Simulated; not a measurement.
# La3HfO: what a guessed cell relaxes into, part 2 of 4

Aim: relax a trial structure of La3HfO and see where it ends.

DFT PBE, scalar-relativistic, plane waves, PAW. Earlier steps stand in the parts before.

### Step 3. Coarse relaxation

File input.yaml:

```yaml
crystal:
  lattice:
    - [4.90483319, 0.0, 0.0]
    - [0.0, 3.50061674, 3.60195359]
    - [0.0, -3.50061674, 3.60195359]
  atoms:
    - { symbol: La, position: [0.5, 0.032034, 0.56315398] }
    - { symbol: La, position: [0.5, 0.56315398, 0.032034] }
    - { symbol: La, position: [0.0, 0.55990601, 0.55990601] }
    - { symbol: Hf, position: [0.5, 0.50688303, 0.50688303] }
    - { symbol: O, position: [0.0, 0.94502199, 0.94502199] }
basis:
  ecutwfc: 420
kpoints:
  mp_grid: { grid: [4, 4, 4] }
hamiltonian:
  xc: pbe
scf:
  occupations: { method: gaussian, width: 0.1 }
  lower_state_search: "off"
output:
  forces: true
  stress: true
  eigenvalues: true
relax:
  adjacent_minimum: "off"
  f_tol: 0.04
  max_steps: 70
  cell: { stress_tol: 0.4 }
```

Run with:

```bash
$ dft run input.yaml --threads 1 --pin off --max-ram 2560MiB --backend cpu --events-out ev --progress --plain --runs-dir out
```

The log of the run:

```text
Warning: RAYON_NUM_THREADS=1 ignored (pool sized by the plan → 1); use --threads N
Engine: dft, x86_64-unknown-linux-gnu
Pseudopotentials: kind: paw
Pseudopotential: La, paw, valence charge 11, recommended cutoff 420 eV (normal), La.paw
Pseudopotential: Hf, paw, valence charge 26, recommended cutoff 420 eV (normal), Hf.paw
Pseudopotential: O, paw, valence charge 6, recommended cutoff 420 eV (normal), O.paw
Functional definition: PBE
  parameter kappa = 0.804
  parameter beta = 0.06672455060314922
  exchange = pbe_x(kappa = kappa, mu = beta*pi^2/3)
  correlation = pbe_c(beta = beta)
Crystal: 5 atoms, lattice volume = 123.691 Å³
Basis set: ecut = 420 eV, 2427 PW (Γ), exchange–correlation on 72×72×72 points (8 copies of the dense FFT grid, shifted against one another)
Bands: 39, of which v1, the nominal top of the filled ones, is band 33 counted from 1 (32 counted from 0)
Symmetry: 4 space group operations
Space group: Amm2 (ITA 38), of the structure as read, at distance tolerance 5.0e-5 Å
k-points: 21 of 64 (time reversal used)
Non-local potential: La, projectors of the file, l = 0: 3, l = 1: 2, l = 2: 2, l = 3: 3
Non-local potential: Hf, projectors of the file, l = 0: 3, l = 1: 2, l = 2: 2, l = 3: 3
Non-local potential: O, projectors of the file, l = 0: 2, l = 1: 2, l = 2: 1
PAW form: soft (Blöchl's): semilocal exchange-correlation on the pseudo side does not see the compensation charge
PAW one-centre angular grid: La, 590 points (default); XC on 64 Gauss nodes
PAW one-centre angular grid: Hf, 590 points (default); XC on 64 Gauss nodes
PAW one-centre angular grid: O, 110 points (default); XC on 64 Gauss nodes
Initial density: superposition of atomic densities (neutral atoms: chi_scale 0, normalization atom), corrected by the library's trained network
Initial wavefunctions: pseudopotential atomic-orbital guess
Functional: x = pbe(κ = 0.804, μ = 0.2195149727645171), c = pbe(β = 0.06672455060314922)
SCF iter   1: F=—  HF=-35031.326097 eV  |F-HF|=—  |Δ(HF+E_count)|=         —  Δρ=2.38e-2  dr2=1.31e0  ethr=1.77e-3  ⟨swp⟩=5.5  Hψ=3231  notcnv=0
preconditioner: auto → Kerker (q_TF=auto, 2.451 Å⁻¹)  [metal: Δε(μ)=0.017 eV  Ē_g=10.802 eV  σ=0.100 eV  W_gap=0.10  n_scr=26 (ndim 8)  ℏωp=23.8 eV  f_vac=0.001  D(μ)=6.65/eV (n_scr^D=76)]
SCF iter   2: F=—  HF=-35031.087644 eV  |F-HF|=—  |Δ(HF+E_count)|=   2.38e-1  Δρ=9.49e-3  dr2=2.08e-1  ethr=1.77e-3  ⟨swp⟩=4.0  Hψ=1563  notcnv=0  defer=17
SCF iter   3: F=—  HF=-35031.049463 eV  |F-HF|=—  |Δ(HF+E_count)|=   3.82e-2  Δρ=4.89e-3  dr2=4.54e-2  ethr=3.20e-4  ⟨swp⟩=3.0  Hψ=1331  notcnv=0  defer=17
SCF iter   4: F=—  HF=-35031.035805 eV  |F-HF|=—  |Δ(HF+E_count)|=   1.37e-2  Δρ=2.61e-3  dr2=1.29e-2  ethr=6.99e-5  ⟨swp⟩=2.3  Hψ=1657  notcnv=0  defer=18
SCF iter   5: F=—  HF=-35031.037064 eV  |F-HF|=—  |Δ(HF+E_count)|=   1.26e-3  Δρ=7.62e-4  dr2=1.64e-3  ethr=1.99e-5  ⟨swp⟩=2.0  Hψ=1566  notcnv=0  defer=17
SCF iter   6: F=—  HF=-35031.037147 eV  |F-HF|=—  |Δ(HF+E_count)|=   8.29e-5  Δρ=3.74e-4  dr2=3.90e-4  ethr=2.53e-6  ⟨swp⟩=2.0  Hψ=1153  notcnv=0  defer=17
SCF iter   7: F=—  HF=-35031.037228 eV  |F-HF|=—  |Δ(HF+E_count)|=   8.10e-5  Δρ=1.41e-4  dr2=5.18e-5  ethr=6.00e-7  ⟨swp⟩=2.0  Hψ=1496  notcnv=0  defer=17
SCF iter   8: F=—  HF=-35031.037185 eV  |F-HF|=—  |Δ(HF+E_count)|=   4.23e-5  Δρ=5.72e-5  dr2=7.12e-6  ethr=7.97e-8  ⟨swp⟩=2.0  Hψ=1178  notcnv=0  defer=17
SCF iter   9: F=—  HF=-35031.037187 eV  |F-HF|=—  |Δ(HF+E_count)|=   1.72e-6  Δρ=2.09e-5  dr2=9.83e-7  ethr=1.10e-8  ⟨swp⟩=2.0  Hψ=1492  notcnv=0  defer=17
SCF iter  10: F=-35031.037187 eV  HF=-35031.037187 eV  |F-HF|=2.84e-8  |Δ(HF+E_count)|=   2.65e-7  Δρ=6.93e-6  dr2=9.06e-8  ethr=1.54e-10  ⟨swp⟩=12.8  Hψ=5285  notcnv=0
SCF 1 converged in 10 iterations: F = -35031.037187 eV  dr2 = 9.06e-8
relax step   1: F+E_penalty+E_count = -35031.03718734 eV  Δ(F+E_penalty+E_count) = +0.000e0 eV  max|allowed force component| = 2.031e0 eV/Å  Δτ_max = 0.0000 Å  P = +22.071 GPa  Ω = 123.691 Å³  (10 SCF iters, dr2 threshold 1.00e-7 eV, accepted)
[... from here on, the SCF cycles and remarks between the steps are left out ...]
relax step   2: F+E_penalty+E_count = -35033.60453354 eV  Δ(F+E_penalty+E_count) = -2.567e0 eV  max|allowed force component| = 2.137e0 eV/Å  Δτ_max = 0.1319 Å  P = +9.887 GPa  Ω = 140.787 Å³  energy of the carried Pulay correction = -1.187e-2 eV  (10 SCF iters, dr2 threshold 5.00e-7 eV, accepted)
relax step   3: F+E_penalty+E_count = -35034.75862942 eV  Δ(F+E_penalty+E_count) = -1.154e0 eV  max|allowed force component| = 1.899e0 eV/Å  Δτ_max = 0.1958 Å  P = +6.731 GPa  Ω = 147.974 Å³  energy of the carried Pulay correction = -1.641e-2 eV  (9 SCF iters, dr2 threshold 5.00e-7 eV, accepted)
relax step   4: F+E_penalty+E_count = -35035.42970859 eV  Δ(F+E_penalty+E_count) = -6.711e-1 eV  max|allowed force component| = 4.925e-1 eV/Å  Δτ_max = 0.1955 Å  P = +5.713 GPa  Ω = 155.117 Å³  energy of the carried Pulay correction = -2.070e-2 eV  (9 SCF iters, dr2 threshold 5.00e-7 eV, accepted)
relax step   5: F+E_penalty+E_count = -35035.90078231 eV  Δ(F+E_penalty+E_count) = -4.711e-1 eV  max|allowed force component| = 5.400e-1 eV/Å  Δτ_max = 0.1618 Å  P = +0.673 GPa  Ω = 173.236 Å³  energy of the carried Pulay correction = -3.067e-2 eV  (10 SCF iters, dr2 threshold 5.00e-7 eV, accepted)
relax step   6: F+E_penalty+E_count = -35035.93403941 eV  Δ(F+E_penalty+E_count) = -3.326e-2 eV  max|allowed force component| = 5.908e-1 eV/Å  Δτ_max = 0.1151 Å  P = +0.267 GPa  Ω = 178.591 Å³  energy of the carried Pulay correction = -3.339e-2 eV  (9 SCF iters, dr2 threshold 5.00e-7 eV, accepted)
relax step   7: F+E_penalty+E_count = -35035.94727268 eV  Δ(F+E_penalty+E_count) = -1.323e-2 eV  max|allowed force component| = 3.351e-1 eV/Å  Δτ_max = 0.0481 Å  P = +0.247 GPa  Ω = 177.958 Å³  energy of the carried Pulay correction = -3.307e-2 eV  (8 SCF iters, dr2 threshold 5.00e-7 eV, accepted)
relax step   8: F+E_penalty+E_count = -35035.97678495 eV  Δ(F+E_penalty+E_count) = -2.951e-2 eV  max|allowed force component| = 1.800e-1 eV/Å  Δτ_max = 0.0815 Å  P = +0.302 GPa  Ω = 175.242 Å³  energy of the carried Pulay correction = -3.170e-2 eV  (9 SCF iters, dr2 threshold 5.00e-7 eV, accepted)
relax step   9: F+E_penalty+E_count = -35036.00253825 eV  Δ(F+E_penalty+E_count) = -2.575e-2 eV  max|allowed force component| = 4.785e-1 eV/Å  Δτ_max = 0.0464 Å  P = +0.105 GPa  Ω = 174.834 Å³  energy of the carried Pulay correction = -3.149e-2 eV  (8 SCF iters, dr2 threshold 5.00e-7 eV, accepted)
relax step  10: F+E_penalty+E_count = -35036.06707572 eV  Δ(F+E_penalty+E_count) = -6.454e-2 eV  max|allowed force component| = 9.172e-1 eV/Å  Δτ_max = 0.0477 Å  P = +0.361 GPa  Ω = 172.149 Å³  energy of the carried Pulay correction = -3.010e-2 eV  (8 SCF iters, dr2 threshold 5.00e-7 eV, accepted)
relax step  11: F+E_penalty+E_count = -35036.24357377 eV  Δ(F+E_penalty+E_count) = -1.765e-1 eV  max|allowed force component| = 1.229e0 eV/Å  Δτ_max = 0.0904 Å  P = +0.189 GPa  Ω = 168.142 Å³  energy of the carried Pulay correction = -2.799e-2 eV  (8 SCF iters, dr2 threshold 5.00e-7 eV, accepted)
relax step  12: F+E_penalty+E_count = -35036.47518891 eV  Δ(F+E_penalty+E_count) = -2.316e-1 eV  max|allowed force component| = 9.709e-1 eV/Å  Δτ_max = 0.1219 Å  P = -0.057 GPa  Ω = 162.541 Å³  energy of the carried Pulay correction = -2.493e-2 eV  (8 SCF iters, dr2 threshold 5.00e-7 eV, accepted)
relax step  13: F+E_penalty+E_count = -35036.73070917 eV  Δ(F+E_penalty+E_count) = -2.555e-1 eV  max|allowed force component| = 4.411e-1 eV/Å  Δτ_max = 0.1946 Å  P = +0.158 GPa  Ω = 154.056 Å³  energy of the carried Pulay correction = -2.008e-2 eV  (9 SCF iters, dr2 threshold 5.00e-7 eV, accepted)
relax step  14: F+E_penalty+E_count = -35036.85692443 eV  Δ(F+E_penalty+E_count) = -1.262e-1 eV  max|allowed force component| = 6.078e-1 eV/Å  Δτ_max = 0.1365 Å  P = +0.549 GPa  Ω = 148.524 Å³  energy of the carried Pulay correction = -1.675e-2 eV  (9 SCF iters, dr2 threshold 5.00e-7 eV, accepted)
relax step  15: F+E_penalty+E_count = -35036.98099604 eV  Δ(F+E_penalty+E_count) = -1.241e-1 eV  max|allowed force component| = 2.266e-1 eV/Å  Δτ_max = 0.1908 Å  P = +0.212 GPa  Ω = 144.320 Å³  energy of the carried Pulay correction = -1.413e-2 eV  (9 SCF iters, dr2 threshold 5.00e-7 eV, accepted)
relax step  16: F+E_penalty+E_count = -35037.00519572 eV  Δ(F+E_penalty+E_count) = -2.420e-2 eV  max|allowed force component| = 2.252e-1 eV/Å  Δτ_max = 0.0774 Å  P = +0.060 GPa  Ω = 144.630 Å³  energy of the carried Pulay correction = -1.433e-2 eV  (8 SCF iters, dr2 threshold 5.00e-7 eV, accepted)
relax step  17: F+E_penalty+E_count = -35037.06990340 eV  Δ(F+E_penalty+E_count) = -6.471e-2 eV  max|allowed force component| = 4.552e-1 eV/Å  Δτ_max = 0.1191 Å  P = -0.205 GPa  Ω = 147.428 Å³  energy of the carried Pulay correction = -1.607e-2 eV  (8 SCF iters, dr2 threshold 5.00e-7 eV, accepted)
relax step  18: F+E_penalty+E_count = -35037.14358546 eV  Δ(F+E_penalty+E_count) = -7.368e-2 eV  max|allowed force component| = 3.407e-1 eV/Å  Δτ_max = 0.1937 Å  P = -0.303 GPa  Ω = 149.280 Å³  energy of the carried Pulay correction = -1.721e-2 eV  (10 SCF iters, dr2 threshold 5.00e-7 eV, accepted)
relax step  19: F+E_penalty+E_count = -35037.37458770 eV  Δ(F+E_penalty+E_count) = -2.310e-1 eV  max|allowed force component| = 3.833e-1 eV/Å  Δτ_max = 0.1087 Å  P = +0.055 GPa  Ω = 149.524 Å³  energy of the carried Pulay correction = -1.736e-2 eV  (9 SCF iters, dr2 threshold 5.00e-7 eV, accepted)
relax step  20: F+E_penalty+E_count = -35037.68451704 eV  Δ(F+E_penalty+E_count) = -3.099e-1 eV  max|allowed force component| = 2.717e-1 eV/Å  Δτ_max = 0.0988 Å  P = -0.630 GPa  Ω = 148.997 Å³  energy of the carried Pulay correction = -1.704e-2 eV  (9 SCF iters, dr2 threshold 5.00e-7 eV, accepted)
relax step  21: F+E_penalty+E_count = -35038.02523779 eV  Δ(F+E_penalty+E_count) = -3.407e-1 eV  max|allowed force component| = 5.464e-1 eV/Å  Δτ_max = 0.1001 Å  P = -0.322 GPa  Ω = 146.204 Å³  energy of the carried Pulay correction = -1.531e-2 eV  (9 SCF iters, dr2 threshold 5.00e-7 eV, accepted)
relax step  22: F+E_penalty+E_count = -35038.55210306 eV  Δ(F+E_penalty+E_count) = -5.269e-1 eV  max|allowed force component| = 4.272e-1 eV/Å  Δτ_max = 0.1441 Å  P = +0.187 GPa  Ω = 143.566 Å³  energy of the carried Pulay correction = -1.365e-2 eV  (9 SCF iters, dr2 threshold 5.00e-7 eV, accepted)
relax step  23: F+E_penalty+E_count = -35038.98966119 eV  Δ(F+E_penalty+E_count) = -4.376e-1 eV  max|allowed force component| = 4.070e-1 eV/Å  Δτ_max = 0.1177 Å  P = +0.376 GPa  Ω = 141.132 Å³  energy of the carried Pulay correction = -1.209e-2 eV  (9 SCF iters, dr2 threshold 5.00e-7 eV, accepted)
relax step  24: F+E_penalty+E_count = -35039.23040066 eV  Δ(F+E_penalty+E_count) = -2.407e-1 eV  max|allowed force component| = 2.398e-1 eV/Å  Δτ_max = 0.0406 Å  P = -0.367 GPa  Ω = 139.086 Å³  energy of the carried Pulay correction = -1.075e-2 eV  (9 SCF iters, dr2 threshold 5.00e-7 eV, accepted)
relax step  25: F+E_penalty+E_count = -35039.23405285 eV  Δ(F+E_penalty+E_count) = -3.652e-3 eV  max|allowed force component| = 3.328e-1 eV/Å  Δτ_max = 0.1051 Å  P = -1.174 GPa  Ω = 137.259 Å³  energy of the carried Pulay correction = -9.544e-3 eV  (9 SCF iters, dr2 threshold 5.00e-7 eV, accepted)
relax step  26: F+E_penalty+E_count = -35038.97952499 eV  Δ(F+E_penalty+E_count) = +2.545e-1 eV  max|allowed force component| = 1.208e0 eV/Å  Δτ_max = 0.1628 Å  P = +2.708 GPa  Ω = 131.774 Å³  energy of the carried Pulay correction = -5.807e-3 eV  (10 SCF iters, dr2 threshold 5.00e-7 eV, rejected (line search))
relax step  27: F+E_penalty+E_count = -35039.28149484 eV  Δ(F+E_penalty+E_count) = -4.744e-2 eV  max|allowed force component| = 9.827e-2 eV/Å  Δτ_max = 0.0764 Å  P = +0.080 GPa  Ω = 136.059 Å³  energy of the carried Pulay correction = -8.740e-3 eV  (11 SCF iters, accepted)
relax step  28: F+E_penalty+E_count = -35039.28504499 eV  Δ(F+E_penalty+E_count) = -3.550e-3 eV  max|allowed force component| = 1.366e-1 eV/Å  Δτ_max = 0.0262 Å  P = +0.171 GPa  Ω = 136.448 Å³  energy of the carried Pulay correction = -9.001e-3 eV  (8 SCF iters, dr2 threshold 5.00e-7 eV, accepted)
relax step  29: F+E_penalty+E_count = -35039.28330312 eV  Δ(F+E_penalty+E_count) = +1.742e-3 eV  max|allowed force component| = 6.238e-2 eV/Å  Δτ_max = 0.0192 Å  P = -0.558 GPa  Ω = 138.012 Å³  energy of the carried Pulay correction = -1.004e-2 eV  (9 SCF iters, dr2 threshold 5.00e-7 eV, rejected (line search))
relax step  30: F+E_penalty+E_count = -35039.28666489 eV  Δ(F+E_penalty+E_count) = -1.620e-3 eV  max|allowed force component| = 5.520e-2 eV/Å  Δτ_max = 0.0094 Å  P = +0.055 GPa  Ω = 136.602 Å³  energy of the carried Pulay correction = -9.105e-3 eV  (10 SCF iters, accepted)
relax step  31: F+E_penalty+E_count = -35039.28688861 eV  Δ(F+E_penalty+E_count) = -2.237e-4 eV  max|allowed force component| = 3.874e-2 eV/Å  Δτ_max = 0.0081 Å  P = -0.032 GPa  Ω = 136.709 Å³  energy of the carried Pulay correction = -9.176e-3 eV  (7 SCF iters, dr2 threshold 1.90e-7 eV, accepted)
relax step  32: F+E_penalty+E_count = -35039.70993327 eV  Δ(F+E_penalty+E_count) = -4.230e-1 eV  max|allowed force component| = 5.714e-2 eV/Å  Δτ_max = 0.0000 Å  P = +3.123 GPa  Ω = 136.709 Å³  stress off target by 5.24e0 GPa  SCF on the basis re-selected at this cell (its energy is not comparable with the rows above)  (9 SCF iters)
relax step  33: F+E_penalty+E_count = -35039.82592821 eV  Δ(F+E_penalty+E_count) = -1.160e-1 eV  max|allowed force component| = 7.527e-2 eV/Å  Δτ_max = 0.0264 Å  P = +1.697 GPa  Ω = 140.613 Å³  energy of the carried Pulay correction = -2.588e-3 eV  (8 SCF iters, dr2 threshold 5.00e-7 eV, accepted)
relax step  34: F+E_penalty+E_count = -35039.90340154 eV  Δ(F+E_penalty+E_count) = -7.747e-2 eV  max|allowed force component| = 2.708e-2 eV/Å  Δτ_max = 0.0180 Å  P = +0.467 GPa  Ω = 144.504 Å³  energy of the carried Pulay correction = -5.804e-3 eV  (8 SCF iters, dr2 threshold 5.00e-7 eV, accepted)
relax step  35: F+E_penalty+E_count = -35039.91292497 eV  Δ(F+E_penalty+E_count) = -9.523e-3 eV  max|allowed force component| = 1.673e-1 eV/Å  Δτ_max = 0.0122 Å  P = +0.109 GPa  Ω = 144.637 Å³  energy of the carried Pulay correction = -5.950e-3 eV  (9 SCF iters, dr2 threshold 5.00e-7 eV, accepted)
relax step  36: F+E_penalty+E_count = -35039.91559366 eV  Δ(F+E_penalty+E_count) = -2.669e-3 eV  max|allowed force component| = 4.458e-2 eV/Å  Δτ_max = 0.0197 Å  P = -0.113 GPa  Ω = 146.160 Å³  energy of the carried Pulay correction = -7.414e-3 eV  (8 SCF iters, dr2 threshold 5.00e-7 eV, accepted)
relax step  37: F+E_penalty+E_count = -35039.91693288 eV  Δ(F+E_penalty+E_count) = -1.339e-3 eV  max|allowed force component| = 5.953e-2 eV/Å  Δτ_max = 0.0102 Å  P = -0.017 GPa  Ω = 145.353 Å³  energy of the carried Pulay correction = -6.654e-3 eV  (8 SCF iters, dr2 threshold 1.24e-7 eV, accepted)
relax step  38: F+E_penalty+E_count = -35039.91762952 eV  Δ(F+E_penalty+E_count) = -6.966e-4 eV  max|allowed force component| = 3.266e-2 eV/Å  Δτ_max = 0.0063 Å  P = -0.016 GPa  Ω = 145.483 Å³  energy of the carried Pulay correction = -6.773e-3 eV  (7 SCF iters, dr2 threshold 2.22e-7 eV, accepted)
relax step  39: F+E_penalty+E_count = -35039.93115048 eV  Δ(F+E_penalty+E_count) = -1.352e-2 eV  max|allowed force component| = 3.357e-2 eV/Å  Δτ_max = 0.0000 Å  P = +0.054 GPa  Ω = 145.483 Å³  stress off target by 1.80e-1 GPa  SCF on the basis re-selected at this cell (its energy is not comparable with the rows above)  (6 SCF iters)
basis re-selected at this cell: Δ(F+E_penalty+E_count) = -1.352e-2 eV, ΔP = +0.070 GPa vs the last step (what re-selecting the basis moved, of the pressure what is left beyond the Pulay correction that the steps carried, after the strain that the cell walked since its last selection, with what the two solves' SCF thresholds leave and, on support functions, any second-order correction that the steps lacked; it is no measure of the basis error at this ecutwfc). This SCF's stress stands 1.80e-1 GPa from its target on what of the cell is left free (relax.cell.stress_tol is 4.00e-1 GPa) and its largest allowed force component is 3.36e-2 eV/Å (relax.f_tol is 4.00e-2 eV/Å): within both
SCF converged after 6 iterations
Free energy (F): -35039.931150 eV
Harris-Foulkes:  -35039.931150 eV  (|F-HF|=6.18e-10)
Internal energy: -35039.898712 eV  (E = F + TS)
E sigma→0 (E₀):  -35039.914931 eV
Entropy (-TS):   -0.032438 eV (-6.488 meV/atom)
Fermi energy:    11.731062 eV
--- Per-component energies (eV) ---
  E_band       = -289.729057
  E_kinetic    = 1176.764536
  E_local      = -8887.503243  (includes V_loc(G=0)·N_el)
  E_nonlocal   = -910.495411
  E_hartree    = 3967.483982
  E_xc         = -790.893212
  E_vxc        = -801.710143  (∫ρ·V_xc dr)
  E_paw        = -23333.881852  (= ΣΔE_a)
  E_vpaw       = 1198.246858  (= ΣTr[D̂ρ^β])
  E_aug_tail   = 0.002399  (compensation charges beyond the density's cutoff)
  E_ewald      = -6261.375911
  E_smearing   = -0.032438  (= −TS)
  E_closure    = 0.000000  (closes the sum)
  Σ components = -35039.931150   (vs F -35039.931150, Δ=0.00e0)
--- Forces (eV/Å), atoms counted from 1 ---
  atom   1  La     0.00000000    -0.00686786     0.00408601
  atom   2  La     0.00000000     0.00686786     0.00408601
  atom   3  La     0.00000000    -0.00000000     0.02957011
  atom   4  Hf     0.00000000    -0.00000000    -0.00419192
  atom   5  O     -0.00000000    -0.00000000    -0.03357462
  max |Σ_I F_I| component: 2.44e-5 eV/Å
--- Stress (GPa, compression-positive) ---
       -0.048252      -0.000000       0.000000
       -0.000000       0.179645      -0.000000
        0.000000      -0.000000       0.030326
  P = ⅓ Tr σ = 0.0539 GPa (0.539 kbar)
--- Band table (eV; the first three rows and the last of 21) ---
  k-point 0: bands = ["-50.6593", "-21.1706", "-20.9953", "-20.7378", "-19.3454", "-19.2154", "-19.1495", "-8.4227", "-5.1026", "-5.0134", "-4.5371", "-4.4495", "-4.2053", "-4.0612", "-3.9853", "-3.7627", "-3.6992", "-0.6723", "-0.6587", "-0.6466", "-0.6318", "-0.6302", "-0.6184", "-0.6065", "6.6965", "6.9512", "7.0157", "7.8211", "10.1413", "10.7987", "11.2632", "11.4022", "12.0058", "12.0508", "12.2952", "12.3535", "13.0070", "13.2610", "13.3769"]
[... 3 lines left out ...]
--- Relaxed structure (37 steps of the walk, 35 accepted, 2 SCFs on fresh bases) ---
  F+E_penalty+E_count = -35039.93115048 eV   max|allowed force component| = 3.357e-2 eV/Å   (the final SCF, on the basis selected at the relaxed cell)
  cell:  # Å, volume = 145.4826 Å³
    - [3.400498164036963, 0.0, 0.0]
    - [0.0, 4.685749538711729, 4.565197208664793]
    - [0.0, -4.685749538711729, 4.565197208664793]
  atoms:
    - { symbol: La, position: [0.4999999999999999, 0.11675124784284518, 0.7652161059767287] }
    - { symbol: La, position: [0.4999999999999999, 0.7652161059767287, 0.11675124784284518] }
    - { symbol: La, position: [-1.3963957793082676e-34, 0.595531811593165, 0.595531811593165] }
    - { symbol: Hf, position: [0.4999999999999999, 0.2748884218491345, 0.2748884218491345] }
    - { symbol: O, position: [-1.3963957793082676e-34, 0.8546114227381262, 0.8546114227381262] }
```

Run time: 21 min. Hardware: 1 thread of AMD EPYC (Zen 3), shared host; peak memory 0.46 GiB.

Step by step:

| step | energy from step 1 (eV/cell) | largest force component (eV/Å) | pressure (GPa) | volume (Å³) |
| --- | --- | --- | --- | --- |
| 1 | 0.0000 | 2.0305 | 22.07 | 123.69 |
| 2 | -2.5673 | 2.1368 | 9.89 | 140.79 |
| 3 | -3.7214 | 1.8992 | 6.73 | 147.97 |
| 4 | -4.3925 | 0.4925 | 5.71 | 155.12 |
| 5 | -4.8636 | 0.5400 | 0.67 | 173.24 |
| 6 | -4.8969 | 0.5908 | 0.27 | 178.59 |
| 7 | -4.9101 | 0.3351 | 0.25 | 177.96 |
| 8 | -4.9396 | 0.1800 | 0.30 | 175.24 |
| 9 | -4.9654 | 0.4785 | 0.10 | 174.83 |
| 10 | -5.0299 | 0.9172 | 0.36 | 172.15 |
| 11 | -5.2064 | 1.2289 | 0.19 | 168.14 |
| 12 | -5.4380 | 0.9709 | -0.06 | 162.54 |
| 13 | -5.6935 | 0.4411 | 0.16 | 154.06 |
| 14 | -5.8197 | 0.6078 | 0.55 | 148.52 |
| 15 | -5.9438 | 0.2266 | 0.21 | 144.32 |
| 16 | -5.9680 | 0.2252 | 0.06 | 144.63 |
| 17 | -6.0327 | 0.4552 | -0.20 | 147.43 |
| 18 | -6.1064 | 0.3407 | -0.30 | 149.28 |
| 19 | -6.3374 | 0.3833 | 0.05 | 149.52 |
| 20 | -6.6473 | 0.2717 | -0.63 | 149.00 |
| 21 | -6.9881 | 0.5464 | -0.32 | 146.20 |
| 22 | -7.5149 | 0.4272 | 0.19 | 143.57 |
| 23 | -7.9525 | 0.4070 | 0.38 | 141.13 |
| 24 | -8.1932 | 0.2398 | -0.37 | 139.09 |
| 25 | -8.1969 | 0.3328 | -1.17 | 137.26 |
| 26 | -7.9423 | 1.2080 | 2.71 | 131.77 |
| 27 | -8.2443 | 0.0983 | 0.08 | 136.06 |
| 28 | -8.2479 | 0.1366 | 0.17 | 136.45 |
| 29 | -8.2461 | 0.0624 | -0.56 | 138.01 |
| 30 | -8.2495 | 0.0552 | 0.06 | 136.60 |
| 31 | -8.2497 | 0.0387 | -0.03 | 136.71 |
| 32 | -8.6727 | 0.0571 | 3.12 | 136.71 |
| 33 | -8.7887 | 0.0753 | 1.70 | 140.61 |
| 34 | -8.8662 | 0.0271 | 0.47 | 144.50 |
| 35 | -8.8757 | 0.1673 | 0.11 | 144.64 |
| 36 | -8.8784 | 0.0446 | -0.11 | 146.16 |
| 37 | -8.8797 | 0.0595 | -0.02 | 145.35 |
| 38 | -8.8804 | 0.0327 | -0.02 | 145.48 |
| 39 | -8.8940 | 0.0336 | 0.05 | 145.48 |

Step 1 is the start. Steps 32, 39 each repeat the geometry before them on a plane-wave basis chosen anew, so the energy can jump there without any move. Steps 26, 29 were tried and not accepted.

Lengths and angles in the start's conventional setting:

|  | before | after | change |
| --- | --- | --- | --- |
| a (Å) | 4.905 | 3.400 | -30.7 % |
| b (Å) | 7.001 | 9.371 | +33.9 % |
| c (Å) | 7.204 | 9.130 | +26.7 % |
| volume (Å³/atom) | 24.74 | 29.10 | +17.6 % |
| shortest distance (Å) | 2.394 | 2.365 | -1.2 % |
| space group (0.01 Å) | Amm2 | Amm2 | same |

Forces and stress were held to the start's 4 operations: a distortion of lower symmetry was not tested.

(Continued in part 3 of 4.)
